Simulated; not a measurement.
# CH₉NSi₂: one molecule under many settings

Aim: run CH₉NSi₂ under a spread of inputs, and see what each costs and gives.

The runs use an electronic-structure code, Gaussian basis; the settings change from run to run.

## (1) The geometry

The structure was relaxed beforehand with PBE0-D4 in a triple-zeta def2 set.

SMILES `[SiH3]CN[SiH3]`, 13 atoms, charge 0, spin multiplicity 1.

Atoms are counted from 1 here; the program's logs count them from 0.

Bond lengths: Si1–C2 1.886 Å, Si1–H5 1.485 Å, Si1–H6 1.488 Å, Si1–H7 1.490 Å, C2–N3 1.454 Å, C2–H8 1.101 Å, C2–H9 1.097 Å, N3–Si4 1.719 Å, N3–H10 1.008 Å, Si4–H11 1.486 Å, Si4–H12 1.488 Å, Si4–H13 1.495 Å. Angles: C2–Si1–H5 110.5°, C2–Si1–H6 110.8°, C2–Si1–H7 108.6°, H5–Si1–H6 109.5°, H5–Si1–H7 108.6°, H6–Si1–H7 108.8°, Si1–C2–N3 110.9°, Si1–C2–H8 110.1°, Si1–C2–H9 107.4°, N3–C2–H8 113.4°, N3–C2–H9 108.9°, H8–C2–H9 105.8°, C2–N3–Si4 122.7°, C2–N3–H10 114.0°, Si4–N3–H10 118.1°, N3–Si4–H11 107.4°, N3–Si4–H12 108.6°, N3–Si4–H13 114.6° and more.

## (2) PBE-QIDH/cc-pVTZ

Options: high accuracy.

The input, in.yaml:

```yaml
crystal:
  periodic: [false, false, false]
  atoms:
    - {symbol: Si, position_ang: [-0.405821, 2.111356, -0.299238]}
    - {symbol: C, position_ang: [-0.540295, 0.371911, 0.416653]}
    - {symbol: N, position_ang: [0.600418, -0.439522, 0.024420]}
    - {symbol: Si, position_ang: [0.533401, -2.154445, -0.064481]}
    - {symbol: H, position_ang: [-0.493398, 2.070783, -1.781585]}
    - {symbol: H, position_ang: [-1.480363, 2.989435, 0.239086]}
    - {symbol: H, position_ang: [0.917104, 2.680872, 0.082627]}
    - {symbol: H, position_ang: [-0.687494, 0.421244, 1.506232]}
    - {symbol: H, position_ang: [-1.454039, -0.079520, 0.012008]}
    - {symbol: H, position_ang: [1.492505, -0.008157, 0.208474]}
    - {symbol: H, position_ang: [1.842524, -2.624203, -0.586339]}
    - {symbol: H, position_ang: [-0.572733, -2.538278, -0.982294]}
    - {symbol: H, position_ang: [0.268790, -2.836277, 1.239238]}
basis:
  gaussian: {orbitals: cc-pVTZ}
hamiltonian: {xc: {name: PBE-QIDH}}
accuracy: high
```

Command:

```sh
> dft run in.yaml --threads 4 --pin off --events-out ev --progress --plain --max-ram 10444MiB
```

The log of the run:

```text
Functional definition: PBE-QIDH
  name "PBE-QIDH"
  cite "Brémond, Sancho-García, Pérez-Jiménez & Adamo, J. Chem. Phys. 141, 031101 (2014) doi:10.1063/1.4890314"
  cite "Perdew, Burke & Ernzerhof, Phys. Rev. Lett. 77, 3865 (1996) doi:10.1103/PhysRevLett.77.3865"
  parameter a = 3^(-1/3)
  parameter c = 1/3
  exchange = (1 - a)*pbe_x + a*exact_x
  correlation = (1 - c)*pbe_c + c*(mp2_os + mp2_ss)
4595 factors; integrals over basis functions are off by at most 2.8e-8 eV
mean field evaluation 1: about -18405.6143 eV, gradient 3.9e1 eV
mean field evaluation 2: about -18405.8104 eV, gradient 3.9e1 eV
mean field evaluation 4: about -18409.0879 eV, gradient 3.5e0 eV
mean field evaluation 8: about -18409.1211 eV, gradient 2.3e-1 eV
mean field evaluation 16: about -18409.1213 eV, gradient 3.6e-5 eV
mean field -18409.12125711 eV, -676.5227280482 hartree, gradient 5.6e-8 eV, S^2 0.000000; 0 other end points of the search recorded, 0 dependent functions left out
12 core orbitals not correlated: weight in the atoms' cores, before any rotation towards them, 1.000 or more for the frozen orbitals, at most 0.000 for the correlated occupied ones
reference -18409.12125864 eV, -676.5227281044 hartree; 13, 13 occupied and 229, 229 virtual orbitals, 4595 factors
second order -19.90143853 eV of doubles, -0.00000000 eV of singles
Total energy: -18415.75507148 eV, -676.7665162299 hartree
```

Run time: 15 s. Hardware: 4 threads of Intel Xeon Platinum 8488C, shared host; peak memory 2 GiB.

## (3) BHLYP/def2-mTZVPP

Set apart from the defaults: density fitting with def2-universal-jkfit, D4 dispersion.

in.yaml, as its differences from that of step 2:

```diff
@@ -17,4 +17,4 @@
 basis:
-  gaussian: {orbitals: cc-pVTZ}
-hamiltonian: {xc: {name: PBE-QIDH}}
-accuracy: high
+  gaussian: {orbitals: def2-mTZVPP, fitting: {mean_field: def2-universal-jkfit}}
+hamiltonian: {xc: {name: BHLYP}, dispersion: d4}
+output: {forces: true}
```

Launched as before.

The log of the run, shortened:

```text
Functional definition: BHLYP
  name "BHLYP"
  cite "Becke, J. Chem. Phys. 98, 1372 (1993) doi:10.1063/1.464304"
  cite "Becke, Phys. Rev. A 38, 3098 (1988) doi:10.1103/PhysRevA.38.3098"
  cite "Lee, Yang & Parr, Phys. Rev. B 37, 785 (1988) doi:10.1103/PhysRevB.37.785"
[...]
570 factors; integrals over basis functions are off by at most 4.0e-1 eV
[...]
mean field -18428.52853821 eV, -677.2359324739 hartree, gradient 2.8e-5 eV, S^2 0.000000; 0 other end points of the search recorded, 0 dependent functions left out
[...]
reference -18428.52874560 eV, -677.2359400953 hartree; 25, 25 occupied and 117, 117 virtual orbitals, 570 factors
Total energy: -18428.85252250 eV, -677.2478386771 hartree
Atom 0 at    -0.405821     2.111356    -0.299238 Å, force     0.064843     0.180555    -0.081090 eV/Å
Atom 1 at    -0.540295     0.371911     0.416653 Å, force    -0.324999     0.044153     0.141199 eV/Å
[...]
Atom 3 at     0.533401    -2.154445    -0.064481 Å, force    -0.003405    -0.173653    -0.025579 eV/Å
Atom 4 at    -0.493398     2.070783    -1.781585 Å, force     0.005643     0.011033     0.269297 eV/Å
Atom 5 at    -1.480363     2.989435     0.239086 Å, force     0.185768    -0.159348    -0.099014 eV/Å
Atom 6 at     0.917104     2.680872     0.082627 Å, force    -0.239475    -0.092894    -0.069246 eV/Å
Atom 7 at    -0.687494     0.421244     1.506232 Å, force     0.062795    -0.047532    -0.282210 eV/Å
Atom 8 at    -1.454039    -0.079520     0.012008 Å, force     0.237953     0.088350     0.112191 eV/Å
Atom 9 at     1.492505    -0.008157     0.208474 Å, force    -0.310548    -0.154250    -0.049671 eV/Å
Atom 10 at     1.842524    -2.624203    -0.586339 Å, force    -0.239685     0.076302     0.093178 eV/Å
Atom 11 at    -0.572733    -2.538278    -0.982294 Å, force     0.209139     0.069381     0.168070 eV/Å
Atom 12 at     0.268790    -2.836277     1.239238 Å, force     0.051824     0.143150    -0.242223 eV/Å
Dipole moment:     0.007965     0.076698     0.131931 e Å
```

Wall time 0.95 s (4 threads of Intel Xeon Platinum 8488C, shared host).

Largest force 0.357 eV/Å, dipole 0.73 D.

## (4) B97/aug-cc-pVDZ

Options: atoms shaken by 0.08 Å.

The input, in.yaml:

```yaml
crystal:
  periodic: [false, false, false]
  atoms:
    - {symbol: Si, position_ang: [-0.358243, 2.039870, -0.132200]}
    - {symbol: C, position_ang: [-0.398404, 0.366664, 0.488959]}
    - {symbol: N, position_ang: [0.677785, -0.356257, 0.123842]}
    - {symbol: Si, position_ang: [0.509836, -2.145973, -0.119063]}
    - {symbol: H, position_ang: [-0.462263, 2.120086, -1.670693]}
    - {symbol: H, position_ang: [-1.503789, 2.882590, 0.170788]}
    - {symbol: H, position_ang: [0.963747, 2.642804, 0.160827]}
    - {symbol: H, position_ang: [-0.705623, 0.419730, 1.490219]}
    - {symbol: H, position_ang: [-1.379717, -0.057743, 0.075495]}
    - {symbol: H, position_ang: [1.426753, 0.064484, 0.261342]}
    - {symbol: H, position_ang: [1.880856, -2.538549, -0.518339]}
    - {symbol: H, position_ang: [-0.533724, -2.517729, -0.837006]}
    - {symbol: H, position_ang: [0.332736, -2.923323, 1.149364]}
basis:
  gaussian: {orbitals: aug-cc-pVDZ}
hamiltonian: {xc: {name: B97}}
output: {forces: true}
```

Launched as before.

The log of the run, shortened:

```text
Functional definition: B97
  name "B97"
  cite "Becke, J. Chem. Phys. 107, 8554 (1997) doi:10.1063/1.475007"
[...]
      + integral(e_c_pw_opposite_spin*poly(b97_u_opposite, cos0, cos1, cos2))
1777 factors; integrals over basis functions are off by at most 6.1e-4 eV
[...]
mean field -18424.13943794 eV, -677.0746360142 hartree, gradient 2.9e-5 eV, S^2 0.000000; 0 other end points of the search recorded, 0 dependent functions left out
[...]
reference -18424.13950826 eV, -677.0746385982 hartree; 25, 25 occupied and 156, 156 virtual orbitals, 1777 factors
Total energy: -18424.13950826 eV, -677.0746385982 hartree
Atom 0 at    -0.358243     2.039870    -0.132200 Å, force     0.238661     2.239373    -2.784718 eV/Å
Atom 1 at    -0.398404     0.366664     0.488959 Å, force    -5.096980     0.177303    -0.563914 eV/Å
[...]
Atom 3 at     0.509836    -2.145973    -0.119063 Å, force     4.419365     1.970345     3.389620 eV/Å
Atom 4 at    -0.462263     2.120086    -1.670693 Å, force     0.244098    -0.343882     0.527802 eV/Å
Atom 5 at    -1.503789     2.882590     0.170788 Å, force    -0.559478     0.493308     0.817662 eV/Å
Atom 6 at     0.963747     2.642804     0.160827 Å, force     0.216701     0.284011     0.329123 eV/Å
Atom 7 at    -0.705623     0.419730     1.490219 Å, force    -0.041450    -0.163865     2.696803 eV/Å
Atom 8 at    -1.379717    -0.057743     0.075495 Å, force     0.848111     0.260416    -0.070643 eV/Å
Atom 9 at     1.426753     0.064484     0.261342 Å, force     9.407182     4.274612     1.398255 eV/Å
Atom 10 at     1.880856    -2.538549    -0.518339 Å, force     0.091093    -0.207873    -0.548621 eV/Å
Atom 11 at    -0.533724    -2.517729    -0.837006 Å, force    -3.397362    -0.800685    -2.866182 eV/Å
Atom 12 at     0.332736    -2.923323     1.149364 Å, force    -0.150664     0.108275     0.319182 eV/Å
Dipole moment:    -0.044976    -0.132993     0.120574 e Å
```

Run time: 4.9 s. Hardware: 4 threads of Intel Xeon Platinum 8488C, shared host; peak memory 0.64 GiB.

Largest force 10.697 eV/Å, dipole 0.89 D.

## (5) revPBE0/cc-pVTZ

Set apart from the defaults: multiplicity 3, D3(BJ) dispersion.

The input, in.yaml:

```yaml
crystal:
  periodic: [false, false, false]
  atoms:
    - {symbol: Si, position_ang: [-0.405821, 2.111356, -0.299238]}
    - {symbol: C, position_ang: [-0.540295, 0.371911, 0.416653]}
    - {symbol: N, position_ang: [0.600418, -0.439522, 0.024420]}
    - {symbol: Si, position_ang: [0.533401, -2.154445, -0.064481]}
    - {symbol: H, position_ang: [-0.493398, 2.070783, -1.781585]}
    - {symbol: H, position_ang: [-1.480363, 2.989435, 0.239086]}
    - {symbol: H, position_ang: [0.917104, 2.680872, 0.082627]}
    - {symbol: H, position_ang: [-0.687494, 0.421244, 1.506232]}
    - {symbol: H, position_ang: [-1.454039, -0.079520, 0.012008]}
    - {symbol: H, position_ang: [1.492505, -0.008157, 0.208474]}
    - {symbol: H, position_ang: [1.842524, -2.624203, -0.586339]}
    - {symbol: H, position_ang: [-0.572733, -2.538278, -0.982294]}
    - {symbol: H, position_ang: [0.268790, -2.836277, 1.239238]}
basis:
  gaussian: {orbitals: cc-pVTZ}
magnetization: {spin_polarized: true, initial_magnetization: 2}
hamiltonian: {xc: {name: revPBE0}, dispersion: d3bj}
```

The command is unchanged.

The log of the run, shortened:

```text
Functional definition: revPBE0
  name "revPBE0"
  cite "Zhang & Yang, Phys. Rev. Lett. 80, 890 (1998) doi:10.1103/PhysRevLett.80.890"
  cite "Adamo & Barone, J. Chem. Phys. 110, 6158 (1999) doi:10.1063/1.478522"
  cite "Perdew, Burke & Ernzerhof, Phys. Rev. Lett. 77, 3865 (1996) doi:10.1103/PhysRevLett.77.3865"
[...]
1459 factors; their error is unknown
[...]
mean field -18421.05479268 eV, -676.9612773915 hartree, gradient 2.7e-5 eV, S^2 2.006631; 2 other end points of the search recorded, 0 dependent functions left out
reference -18421.05484399 eV, -676.9612792771 hartree; 26, 24 occupied and 228, 230 virtual orbitals, 1459 factors
Total energy: -18421.65543187 eV, -676.9833504748 hartree
```

It took 6 s on 4 threads of Intel Xeon Platinum 8488C, shared host; peak memory 0.9 GiB.

⟨S²⟩ 2.007.

## (6) revPBE/aug-cc-pVTZ

in.yaml, as its differences from that of step 5:

```diff
@@ -17,4 +17,3 @@
 basis:
-  gaussian: {orbitals: cc-pVTZ}
-magnetization: {spin_polarized: true, initial_magnetization: 2}
-hamiltonian: {xc: {name: revPBE0}, dispersion: d3bj}
+  gaussian: {orbitals: aug-cc-pVTZ}
+hamiltonian: {xc: {name: revPBE}}
```

Same command.

The log of the run:

```text
Functional definition: revPBE
  name "revPBE"
  cite "Zhang & Yang, Phys. Rev. Lett. 80, 890 (1998) doi:10.1103/PhysRevLett.80.890"
  cite "Perdew, Burke & Ernzerhof, Phys. Rev. Lett. 77, 3865 (1996) doi:10.1103/PhysRevLett.77.3865"
  parameter kappa = 1.245
  parameter beta = 0.06672455060314922
  exchange = pbe_x(kappa = kappa, mu = beta*pi^2/3)
  correlation = pbe_c(beta = beta)
1646 factors; their error is unknown
mean field evaluation 1: about -18413.3385 eV, gradient 7.7e1 eV
mean field evaluation 2: about -18330.3571 eV, gradient 1.7e2 eV
mean field evaluation 4: about -18425.7839 eV, gradient 1.6e1 eV
mean field evaluation 8: about -18426.3309 eV, gradient 2.3e-1 eV
mean field evaluation 16: about -18426.2947 eV, gradient 2.4e-4 eV
mean field -18426.29474523 eV, -677.1538420959 hartree, gradient 4.7e-5 eV, S^2 0.000000; 0 other end points of the search recorded, 0 dependent functions left out
reference -18426.29485958 eV, -677.1538462984 hartree; 25, 25 occupied and 374, 374 virtual orbitals, 1646 factors
Total energy: -18426.29485958 eV, -677.1538462984 hartree
```

Run time: 4.1 s. Hardware: 4 threads of Intel Xeon Platinum 8488C, shared host; peak memory 0.77 GiB.

(Continued in part 2 of 2.)
